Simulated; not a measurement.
**C10H23ClSi: trial inputs and their diagnosis**

Aim: try 2 inputs for C10H23ClSi as typed, read how each ends, and find what has to change.

Program: an electronic-structure code, Gaussian basis. Level of theory: the settings change from run to run. These are calculated values, not measurements.

4 further runs of the same task are left out: 4 that didn't finish.

### 1 The molecule

The structure was relaxed beforehand with PBE-D4/def2-SVP.

SMILES `CCCCCCCC[Si](C)(C)Cl`, 35 atoms, charge 0, spin multiplicity 1.

Atoms are counted from 1 here; the program's logs count them from 0.

Bond lengths: C1–C2 1.531 Å, C1–H13 1.111 Å, C1–H14 1.110 Å, C1–H15 1.109 Å, C2–C3 1.538 Å, C2–H16 1.112 Å, C2–H17 1.113 Å, C3–C4 1.537 Å, C3–H18 1.113 Å, C3–H19 1.113 Å, C4–C5 1.533 Å, C4–H20 1.113 Å, C4–H21 1.113 Å, C5–C6 1.533 Å, C5–H22 1.114 Å, C5–H23 1.113 Å, C6–C7 1.536 Å, C6–H24 1.114 Å and more. Angles: C2–C1–H13 111.3°, C2–C1–H14 112.0°, C2–C1–H15 111.4°, H13–C1–H14 107.2°, H13–C1–H15 107.5°, H14–C1–H15 107.2°, C1–C2–C3 114.4°, C1–C2–H16 109.3°, C1–C2–H17 109.4°, C3–C2–H16 108.3°, C3–C2–H17 109.7°, H16–C2–H17 105.3°, C2–C3–C4 115.7°, C2–C3–H18 108.8°, C2–C3–H19 108.7°, C4–C3–H18 108.7°, C4–C3–H19 108.8°, H18–C3–H19 105.7° and more.

### 2 Input 1

File in.yaml:

```yaml
crystal:
  periodic: [false, false, false]
  atoms:
    - {symbol: C, position_ang: [-4.266701, 1.258999, 0.412311]}
    - {symbol: C, position_ang: [-3.908193, 0.874011, -0.944278]}
    - {symbol: C, position_ang: [-3.455976, -0.613254, -0.918171]}
    - {symbol: C, position_ang: [-2.498556, -1.294888, 0.231759]}
    - {symbol: C, position_ang: [-1.225606, -0.357140, 0.155663]}
    - {symbol: C, position_ang: [-0.327490, -1.406993, 1.046933]}
    - {symbol: C, position_ang: [1.138949, -0.458259, 1.170981]}
    - {symbol: C, position_ang: [1.869712, -0.652070, -0.120046]}
    - {symbol: Si, position_ang: [3.722174, -0.040179, -0.142841]}
    - {symbol: C, position_ang: [4.664012, -0.297169, -1.879431]}
    - {symbol: C, position_ang: [3.834685, 1.942891, 0.549174]}
    - {symbol: Cl, position_ang: [4.748353, -1.298888, 1.508123]}
    - {symbol: H, position_ang: [-5.377137, 0.790751, 0.697601]}
    - {symbol: H, position_ang: [-3.697512, 1.144022, 1.404272]}
    - {symbol: H, position_ang: [-4.574924, 2.397896, 0.522975]}
    - {symbol: H, position_ang: [-4.259349, 1.110165, -1.784565]}
    - {symbol: H, position_ang: [-2.847942, 1.551048, -1.056277]}
    - {symbol: H, position_ang: [-4.385248, -1.223105, -0.914578]}
    - {symbol: H, position_ang: [-3.146688, -0.896860, -1.782468]}
    - {symbol: H, position_ang: [-3.122371, -0.990774, 1.359229]}
    - {symbol: H, position_ang: [-2.504105, -2.440373, -0.010737]}
    - {symbol: H, position_ang: [-1.097207, 0.559222, 0.378487]}
    - {symbol: H, position_ang: [-0.788159, -0.734706, -0.963824]}
    - {symbol: H, position_ang: [-0.024603, -2.371857, 0.964398]}
    - {symbol: H, position_ang: [-0.602564, -1.061992, 2.314323]}
    - {symbol: H, position_ang: [1.030000, 0.495787, 1.597534]}
    - {symbol: H, position_ang: [1.817150, -0.891648, 2.087165]}
    - {symbol: H, position_ang: [1.420335, -0.238847, -1.193179]}
    - {symbol: H, position_ang: [1.831614, -1.795948, -0.362338]}
    - {symbol: H, position_ang: [4.709881, -1.217162, -2.102936]}
    - {symbol: H, position_ang: [4.169874, 0.346668, -2.703483]}
    - {symbol: H, position_ang: [5.787953, 0.271386, -1.555081]}
    - {symbol: H, position_ang: [4.851780, 2.193073, 0.397352]}
    - {symbol: H, position_ang: [3.298847, 2.400307, -0.382226]}
    - {symbol: H, position_ang: [3.418395, 1.825872, 1.533626]}
basis:
  gaussian: {orbitals: def2-mTZVP}
hamiltonian: {xc: {name: B3LYP5}}
relax: {f_tol: 0.001, max_steps: 1}
output: {forces: true}
```

Launch:

```console
> dft run in.yaml --threads 4 --pin off --events-out ev --progress --plain --max-ram 6963MiB
```

The log of the run:

```text
Functional definition: B3LYP5
  name "B3LYP5"
  cite "Stephens, Devlin, Chabalowski & Frisch, J. Phys. Chem. 98, 11623 (1994) doi:10.1021/j100096a001"
  cite "Becke, Phys. Rev. A 38, 3098 (1988) doi:10.1103/PhysRevA.38.3098"
  cite "Lee, Yang & Parr, Phys. Rev. B 37, 785 (1988) doi:10.1103/PhysRevB.37.785"
  cite "Vosko, Wilk & Nusair, Can. J. Phys. 58, 1200 (1980) doi:10.1139/p80-159"
  parameter a0 = 0.2
  parameter ax = 0.72
  parameter ac = 0.81
  exchange = (1 - a0 - ax)*slater_x + ax*b88_x + a0*exact_x
  correlation = (1 - ac)*vwn5_c + ac*lyp_c
3159 factors; integrals over basis functions are off by at most 6.3e-4 eV
mean field evaluation 1: about -31097.0229 eV, gradient 1.2e2 eV
mean field evaluation 2: about -31060.2264 eV, gradient 1.6e2 eV
mean field evaluation 4: about -31130.8146 eV, gradient 9.9e0 eV
mean field evaluation 8: about -31131.2224 eV, gradient 6.9e-1 eV
mean field evaluation 16: about -31131.2236 eV, gradient 1.3e-4 eV
mean field -31131.22361912 eV, -1144.0513665013 hartree, gradient 3.7e-5 eV, S^2 0.000000; 0 other end points of the search recorded, 0 dependent functions left out
the calculation of the forces begins
reference -31131.22413483 eV, -1144.0513854535 hartree; 57, 57 occupied and 246, 246 virtual orbitals, 3159 factors
relax step   1: F+E_penalty+E_count = -31131.22361912 eV  Δ(F+E_penalty+E_count) = +0.000e0 eV  max|allowed force component| = 1.566e1 eV/Å  Δτ_max = 0.0000 Å  (29 SCF iters, accepted)
Error: geometry relaxation did not converge after 1 steps: max|allowed force component| = 1.57e1 eV/Å (threshold 1.0e-3). Raise `relax.max_steps` over both its present limit and 1, loosen `relax.f_tol`, or start from a geometry closer to equilibrium. Where this run's directory can be resumed (`checkpoint.write`), a resume goes on for up to `relax.max_steps` more
```

It took 23 s on 4 threads of Arm Neoverse V1, shared host; peak memory 1.8 GiB.

**Diagnosis.** The run did not converge. The relaxation is allowed too few steps for its threshold. The start was also shaken off the relaxed geometry, so there is far to go. Its coordinates are also moved off the relaxed structure. Cure: raise relax.max_steps.

### 3 Input 2

File in.yaml:

```yaml
crystal:
  periodic: [false, false, false]
  atoms:
    - {symbol: C, position_ang: [-4.405210, 1.379002, 0.516802]}
    - {symbol: C, position_ang: [-3.812713, 0.880254, -0.804182]}
    - {symbol: C, position_ang: [-3.537520, -0.631884, -0.846454]}
    - {symbol: C, position_ang: [-2.561561, -1.161929, 0.215413]}
    - {symbol: C, position_ang: [-1.158544, -0.547272, 0.160386]}
    - {symbol: C, position_ang: [-0.174750, -1.179676, 1.151100]}
    - {symbol: C, position_ang: [1.219715, -0.535318, 1.175458]}
    - {symbol: C, position_ang: [2.001647, -0.652830, -0.142941]}
    - {symbol: Si, position_ang: [3.760844, 0.032991, -0.098960]}
    - {symbol: C, position_ang: [4.617618, -0.197434, -1.759005]}
    - {symbol: C, position_ang: [3.798251, 1.833165, 0.452427]}
    - {symbol: Cl, position_ang: [4.830746, -1.085162, 1.337879]}
    - {symbol: H, position_ang: [-5.337232, 0.831349, 0.773132]}
    - {symbol: H, position_ang: [-3.701903, 1.245283, 1.364980]}
    - {symbol: H, position_ang: [-4.656053, 2.458247, 0.466862]}
    - {symbol: H, position_ang: [-4.505899, 1.133064, -1.635822]}
    - {symbol: H, position_ang: [-2.875711, 1.438672, -1.023988]}
    - {symbol: H, position_ang: [-4.503944, -1.175068, -0.745960]}
    - {symbol: H, position_ang: [-3.147389, -0.895280, -1.855195]}
    - {symbol: H, position_ang: [-2.987386, -1.010112, 1.232789]}
    - {symbol: H, position_ang: [-2.474726, -2.264859, 0.097113]}
    - {symbol: H, position_ang: [-1.214941, 0.546968, 0.359970]}
    - {symbol: H, position_ang: [-0.765021, -0.643123, -0.876829]}
    - {symbol: H, position_ang: [-0.071361, -2.265452, 0.923368]}
    - {symbol: H, position_ang: [-0.611246, -1.127948, 2.173638]}
    - {symbol: H, position_ang: [1.115626, 0.539003, 1.450411]}
    - {symbol: H, position_ang: [1.819409, -0.997556, 1.989230]}
    - {symbol: H, position_ang: [1.473485, -0.124329, -0.969373]}
    - {symbol: H, position_ang: [2.067197, -1.718833, -0.457865]}
    - {symbol: H, position_ang: [4.625222, -1.265738, -2.055296]}
    - {symbol: H, position_ang: [4.089889, 0.377980, -2.548771]}
    - {symbol: H, position_ang: [5.667554, 0.155943, -1.716248]}
    - {symbol: H, position_ang: [4.839005, 2.213442, 0.487336]}
    - {symbol: H, position_ang: [3.220260, 2.465859, -0.253978]}
    - {symbol: H, position_ang: [3.356653, 1.948593, 1.462540]}
basis:
  gaussian: {orbitals: "6-31G*", nuclear_model: gaussian}
magnetization: {spin_polarized: true, initial_magnetization: 6}
hamiltonian: {xc: {name: LC-wPBE}}
scf: {omitted_lower_state_checks: [starts]}
```

Same command.

The log of the run (excerpt; [...] marks lines left out):

```text
Functional definition: LC-wPBE
  name "LC-wPBE"
  cite "Vydrov & Scuseria, J. Chem. Phys. 125, 234109 (2006) doi:10.1063/1.2409292"
  cite "Heyd & Scuseria, J. Chem. Phys. 120, 7274 (2004) doi:10.1063/1.1668634"
  cite "Ernzerhof & Perdew, J. Chem. Phys. 109, 3313 (1998) doi:10.1063/1.476928"
  cite "Perdew, Burke & Ernzerhof, Phys. Rev. Lett. 77, 3865 (1996) doi:10.1103/PhysRevLett.77.3865"
  parent pbe
[...]
3119 factors; their error is unknown
998 factors; integrals over basis functions are off by at most 1.3e-5 eV
[...]
mean field -31110.00621817 eV, -1143.2716413980 hartree, gradient 1.0e-5 eV, S^2 12.013037; 0 other end points of the search recorded, 0 dependent functions left out
reference -31110.00621818 eV, -1143.2716413984 hartree; 60, 54 occupied and 174, 180 virtual orbitals, 3119 factors
Total energy: -31110.00621818 eV, -1143.2716413984 hartree
Checks for a lower state left out: starts
```

It took 53 s on 4 threads of Arm Neoverse V1, shared host; peak memory 2.1 GiB.

**Diagnosis.** The run converged, but a converged run isn't a right one. The spin is set far too high for this molecule. It asks for 6 unpaired electrons; the ground state has 0. Its energy belongs to an excited spin state, not the ground state. Fix: set initial_magnetization back to that of the ground state.

### 4 How the tries ended

```tsv
input	level	ended	cause	time
1	B3LYP5/def2-mTZVP	not converged	the relaxation is allowed too few steps for its threshold	23 s
2	LC-wPBE/6-31G*	converged	the spin is set far too high for this molecule	53 s
```

**Reading.** 1 not converged, 1 converged. The dangerous case is the input that converges on a wrong geometry, charge, spin, basis or grid: often only a look at the input shows it.
